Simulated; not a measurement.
# GaN: a two-dimensional strain map

The task, for GaN: strain the cell in the xy plane and along z independently.

The COD entry's cell or inner coordinates are ideal or old and differ from later refinements, so a difference from it is no clean test against experiment.

Method: DFT PBEsol, scalar-relativistic, plane waves, PAW.

2 further runs of the same task are left out: 2 that didn't finish.

### 1 Starting point

It takes space group P6_3mc (No. 186, hexagonal). Conventional cell: a = 3.180 Å, b = 3.180 Å, c = 5.166 Å, α = 90.00°, β = 90.00°, γ = 120.00°. Ga (site symmetry 3m) is surrounded by 4 N at 1.94 to 1.95 Å. N (site symmetry 3m) is surrounded by 4 Ga at 1.94 to 1.95 Å.

As a file:

```xyz
4
Lattice="3.1800 0.0000 0.0000 -1.5900 2.7540 0.0000 0.0000 0.0000 5.1660" Properties=species:S:1:pos:R:3 pbc="T T T"
Ga    0.0000    1.8360    0.0000
Ga    1.5900    0.9180    2.5830
N     0.0000    1.8360    1.9373
N     1.5900    0.9180    4.5203
```

The structure comes from the Crystallography Open Database.

### 2 Quick check of gap, pressure and forces

Contents of input.yaml:

```yaml
crystal:
  lattice:
    - [3.1799996605, 0.0, 0.0]
    - [-1.5899998303, 2.75396049, 0.0]
    - [0.0, 0.0, 5.166]
  atoms:
    - { symbol: Ga, position: [0.3333333333, 0.6666666667, 0.0] }
    - { symbol: Ga, position: [0.6666666667, 0.3333333333, 0.5] }
    - { symbol: "N", position: [0.3333333333, 0.6666666667, 0.375] }
    - { symbol: "N", position: [0.6666666667, 0.3333333333, 0.875] }
basis:
  ecutwfc: 420
kpoints:
  mp_grid: { grid: [6, 6, 4] }
hamiltonian:
  xc: pbesol
scf:
  occupations: { method: gaussian, width: 0.1 }
output:
  forces: true
  stress: true
  eigenvalues: true
```

Launch:

```console
> dft run input.yaml --threads 1 --pin off --max-ram 1228MiB --backend cpu --events-out ev --progress --plain --runs-dir out
```

Output, shortened:

```text
Warning: RAYON_NUM_THREADS=1 ignored (pool sized by the plan → 1); use --threads N
[...]
Pseudopotentials: kind: paw
Pseudopotential: Ga, paw, valence charge 13, recommended cutoff 420 eV (normal), Ga.paw
Pseudopotential: N, paw, valence charge 5, recommended cutoff 420 eV (normal), N.paw
Functional definition: PBEsol
[...]
Crystal: 4 atoms, lattice volume = 45.242 Å³
Basis set: ecut = 420 eV, 881 PW (Γ), exchange–correlation on 48×48×72 points (8 copies of the dense FFT grid, shifted against one another)
Bands: 22, of which v1, the nominal top of the filled ones, is band 18 counted from 1 (17 counted from 0)
Symmetry: 12 space group operations
Space group: P63mc (ITA 186), of the structure as read, at distance tolerance 3.6e-5 Å
[...]
SCF converged after 7 iterations
Free energy (F): -8245.686712 eV
[...]
E sigma→0 (E₀):  -8245.686712 eV
Fermi energy:    10.669135 eV
[...]
--- Forces (eV/Å), atoms counted from 1 ---
  atom   1  Ga     0.00000000     0.00000000    -0.13323128
  atom   2  Ga    -0.00000000    -0.00000000    -0.13323128
  atom   3  N     -0.00000000     0.00000000     0.13322899
  atom   4  N     -0.00000000    -0.00000000     0.13322899
[...]
--- Stress (GPa, compression-positive) ---
        0.333949       0.000000      -0.000000
        0.000000       0.333949      -0.000000
       -0.000000      -0.000000       2.370325
  P = ⅓ Tr σ = 1.0127 GPa (10.127 kbar)
--- Band table (eV; the first three rows and the last of 21) ---
[... band rows left out ...]
[...]
```

Run time: 0.97 s. Hardware: 1 thread of an x86-64 CPU, shared host; peak memory 0.37 GiB.

The cell is taken as given, not relaxed at this level.

### 3 The reference: the undisturbed cell on the scan's mesh

Edit input.yaml of step 2 so:

```diff
@@ -13,3 +13,3 @@
 kpoints:
-  mp_grid: { grid: [6, 6, 4] }
+  mp_grid: { grid: [12, 12, 6] }
 hamiltonian:
@@ -17,3 +17,3 @@
 scf:
-  occupations: { method: gaussian, width: 0.1 }
+  occupations: { method: gaussian, width: 0.05 }
 output:
```

Launch:

```console
> dft run input.yaml --threads 1 --pin off --max-ram 1228MiB --backend cpu --events-out ev --progress --plain --runs-dir out
```

Output:

```text
Warning: RAYON_NUM_THREADS=1 ignored (pool sized by the plan → 1); use --threads N
Engine: dft, x86_64-unknown-linux-gnu
[... 4 set-up lines as earlier in the session ...]
  exchange = pbesol_x
  correlation = pbesol_c
Crystal: 4 atoms, lattice volume = 45.242 Å³
Basis set: ecut = 420 eV, 881 PW (Γ), exchange–correlation on 48×48×72 points (8 copies of the dense FFT grid, shifted against one another)
Bands: 22, of which v1, the nominal top of the filled ones, is band 18 counted from 1 (17 counted from 0)
[... 2 set-up lines as earlier in the session ...]
k-points: 76 of 864 (time reversal used)
Non-local potential: Ga, projectors of the file, l = 0: 2, l = 1: 2, l = 2: 3, l = 3: 1
Non-local potential: N, projectors of the file, l = 0: 2, l = 1: 2, l = 2: 1
PAW form: soft (Blöchl's): semilocal exchange-correlation on the pseudo side does not see the compensation charge
PAW frozen core: Ga, regenerated for the run's functional, and the local potential with it (the file was generated under x = pbe(κ = 0.804, μ = 0.2195149727645171), c = pbe(β = 0.06672455060314922))
PAW frozen core: N, regenerated for the run's functional, and the local potential with it (the file was generated under x = pbe(κ = 0.804, μ = 0.2195149727645171), c = pbe(β = 0.06672455060314922))
PAW one-centre angular grid: Ga, 590 points (default); XC on 64 Gauss nodes
PAW one-centre angular grid: N, 110 points (default); XC on 64 Gauss nodes
Initial density: superposition of atomic densities (neutral atoms: chi_scale 0, normalization atom), corrected by the library's trained network
Initial wavefunctions: pseudopotential atomic-orbital guess
Functional: x = pbesol(κ = 0.804, μ = 0.12345679012345678), c = pbesol(β = 0.046)
SCF iter   1: F=—  HF=-8245.711840 eV  |F-HF|=—  |Δ(HF+E_count)|=         —  Δρ=1.27e-2  dr2=7.05e-2  ethr=1.77e-3  ⟨swp⟩=5.0  Hψ=6654  notcnv=0
preconditioner: auto → Resta (q_TF=auto, 2.626 Å⁻¹)  ε∞=5.0  [insulator: Δε(μ)=1.813 eV  Ē_g=16.534 eV  σ=0.050 eV  W_gap=1.00  n_scr=22 (ndim 8)  ℏωp=33.1 eV  f_vac=0.008  D(μ)=0.00/eV (n_scr^D=0)  ε∞_Penn≈5.0]
SCF iter   2: F=—  HF=-8245.691926 eV  |F-HF|=—  |Δ(HF+E_count)|=   1.99e-2  Δρ=1.91e-3  dr2=1.68e-3  ethr=1.96e-4  ⟨swp⟩=2.1  Hψ=2915  notcnv=0
SCF iter   3: F=—  HF=-8245.691725 eV  |F-HF|=—  |Δ(HF+E_count)|=   2.01e-4  Δρ=8.90e-4  dr2=2.65e-4  ethr=4.66e-6  ⟨swp⟩=2.1  Hψ=2149  notcnv=0
SCF iter   4: F=—  HF=-8245.691744 eV  |F-HF|=—  |Δ(HF+E_count)|=   1.95e-5  Δρ=1.46e-4  dr2=1.12e-5  ethr=7.37e-7  ⟨swp⟩=2.0  Hψ=3040  notcnv=0
SCF iter   5: F=—  HF=-8245.691724 eV  |F-HF|=—  |Δ(HF+E_count)|=   2.04e-5  Δρ=1.05e-4  dr2=3.08e-6  ethr=3.10e-8  ⟨swp⟩=2.0  Hψ=3030  notcnv=0
SCF iter   6: F=—  HF=-8245.691726 eV  |F-HF|=—  |Δ(HF+E_count)|=   1.64e-6  Δρ=2.26e-5  dr2=1.61e-7  ethr=8.55e-9  ⟨swp⟩=2.1  Hψ=2845  notcnv=0
SCF iter   7: F=-8245.691726 eV  HF=-8245.691726 eV  |F-HF|=5.27e-9  |Δ(HF+E_count)|=   1.06e-7  Δρ=3.13e-6  dr2=4.64e-9  ethr=2.78e-10  ⟨swp⟩=4.1  Hψ=6003  notcnv=0
SCF 1 converged in 7 iterations: F = -8245.691726 eV  dr2 = 4.64e-9
SCF converged after 7 iterations
Free energy (F): -8245.691726 eV
Harris-Foulkes:  -8245.691726 eV  (|F-HF|=5.27e-9)
Internal energy: -8245.691726 eV  (E = F + TS)
E sigma→0 (E₀):  -8245.691726 eV
Fermi energy:    10.665635 eV
--- Per-component energies (eV) ---
  E_band       = -10.506546
  E_kinetic    = 493.998574
  E_local      = -3888.964454  (includes V_loc(G=0)·N_el)
  E_nonlocal   = 951.099622
  E_hartree    = 1787.841104
  E_xc         = -255.587831
  E_vxc        = -267.999192  (∫ρ·V_xc dr)
  E_paw        = -4152.033978  (= ΣΔE_a)
  E_vpaw       = -874.323979  (= ΣTr[D̂ρ^β])
  E_aug_tail   = 0.000042  (compensation charges beyond the density's cutoff)
  E_ewald      = -3183.826958
  E_core_change = 1.782153  (= ΣΔE_core)
  E_smearing   = -0.000000  (= −TS)
  E_closure    = -0.000000  (closes the sum)
  Σ components = -8245.691726   (vs F -8245.691726, Δ=0.00e0)
--- Forces (eV/Å), atoms counted from 1 ---
  atom   1  Ga     0.00000000     0.00000000    -0.13300687
  atom   2  Ga     0.00000000    -0.00000000    -0.13300687
  atom   3  N      0.00000000     0.00000000     0.13300447
  atom   4  N      0.00000000    -0.00000000     0.13300447
  max |Σ_I F_I| component: 4.79e-6 eV/Å
--- Stress (GPa, compression-positive) ---
        0.331989       0.000000      -0.000000
        0.000000       0.331989      -0.000000
       -0.000000      -0.000000       2.436851
  P = ⅓ Tr σ = 1.0336 GPa (10.336 kbar)
--- Band table (eV; the first three rows and the last of 76) ---
  k-point 0: bands = ["-6.3509", "-5.3938", "-3.7877", "-3.7658", "-3.7658", "-3.7015", "-3.7015", "-3.5081", "-3.5081", "-3.4050", "-3.4050", "-2.1265", "2.4924", "8.6378", "8.6378", "9.6500", "9.7114", "9.7114", "11.6190", "13.9297", "18.8588", "19.5291"]
  k-point 1: bands = ["-6.2669", "-5.4261", "-3.7663", "-3.7644", "-3.7644", "-3.7084", "-3.7084", "-3.4985", "-3.4985", "-3.4095", "-3.4095", "-2.4253", "3.0202", "8.7063", "8.7063", "8.8365", "9.6362", "9.6362", "12.2983", "13.9850", "18.6669", "19.5603"]
  k-point 2: bands = ["-6.0425", "-5.5413", "-3.7581", "-3.7581", "-3.7255", "-3.7255", "-3.6757", "-3.4747", "-3.4747", "-3.4235", "-3.4235", "-2.9923", "4.2682", "7.3875", "8.8954", "8.8954", "9.4322", "9.4322", "13.2882", "14.0763", "18.2690", "18.7139"]
  k-point 75: bands = ["-5.2240", "-5.2240", "-3.6483", "-3.6483", "-3.6288", "-3.6288", "-3.4876", "-3.4876", "-3.4622", "-3.4622", "-1.6860", "-1.6860", "3.4511", "3.4511", "5.4211", "5.4211", "8.1888", "8.1888", "16.1117", "16.1117", "16.9104", "16.9104"]
```

Wall time 2.4 s (1 thread of an x86-64 CPU, shared host); peak memory 0.42 GiB.

The reference gives a free energy of -8245.6917 eV, pressure 1.03 GPa, largest force 0.133 eV/Å and gap on the mesh 1.91 eV.

### 4 Variant: ecutwfc 250 eV, xc r2scan

Edit input.yaml of step 3 so:

```diff
@@ -11,3 +11,3 @@
 basis:
-  ecutwfc: 420
+  ecutwfc: "250 eV"
 kpoints:
@@ -15,3 +15,3 @@
 hamiltonian:
-  xc: pbesol
+  xc: r2scan
 scf:
@@ -20,3 +20,3 @@
   forces: true
+  eigenvalues: true
   stress: true
-  eigenvalues: true
```

Launch:

```console
> dft run input.yaml --threads 1 --pin off --max-ram 1228MiB --backend cpu --events-out ev --progress --plain --runs-dir out
```

Output, shortened:

```text
Warning: basis.ecutwfc = 250 eV is below the records' recommended 500 eV, and the density's cutoff is lower with it unless basis.ecutrho_ratio is high enough to keep the records' density cutoff: compare with a run at a higher cutoff
Warning: RAYON_NUM_THREADS=1 ignored (pool sized by the plan → 1); use --threads N
[...]
[... 1 set-up line as earlier in the session ...]
Pseudopotential: Ga, paw, valence charge 13, recommended cutoff 500 eV (meta_gga), Ga.paw
Pseudopotential: N, paw, valence charge 5, recommended cutoff 500 eV (meta_gga), N.paw
Functional definition: r2SCAN
[...]
E sigma→0 (E₀):  -8348.262462 eV
Fermi energy:    10.758888 eV
[...]
--- Forces (eV/Å), atoms counted from 1 ---
  atom   1  Ga    -0.00000000     0.00000000    -0.17062895
  atom   2  Ga     0.00000000    -0.00000000    -0.17062895
  atom   3  N     -0.00000000     0.00000000     0.17049718
  atom   4  N     -0.00000000    -0.00000000     0.17049718
[...]
--- Stress (GPa, compression-positive) ---
       11.889492       0.000000      -0.000000
        0.000000      11.889492      -0.000000
       -0.000000      -0.000000      13.274702
  P = ⅓ Tr σ = 12.3512 GPa (123.512 kbar)
--- Band table (eV; the first three rows and the last of 76) ---
[... band rows left out ...]
[...]
```

It took 2.3 s on 1 thread of an x86-64 CPU, shared host; peak memory 0.41 GiB.

| run | ending | energy change | pressure (GPa) | gap (eV) | force (eV/Å) | cycles | time |
| --- | --- | --- | --- | --- | --- | --- | --- |
| step 3 | converged | - | 1.0 | 1.91 | 0.13 | 7 | 2.4 s |
| variant | converged | not comparable | 12.4 | 2.04 | 0.17 | 8 | 2.3 s |

After a change of functional the difference of the totals has no physical meaning; the pressure goes from 1.0 to 12.4 GPa, the gap on the mesh goes from 1.91 to 2.04 eV and the largest force goes from 0.13 to 0.17 eV/Å. The cutoff changed too. The cutoff is under what these potentials recommend, as the log warns, so basis error is mixed in.

### 5 The scan: a two-dimensional strain map

The cell is strained by p along both x and y and by q along z, with fractional coordinates fixed.

[end of part 1 of 3]
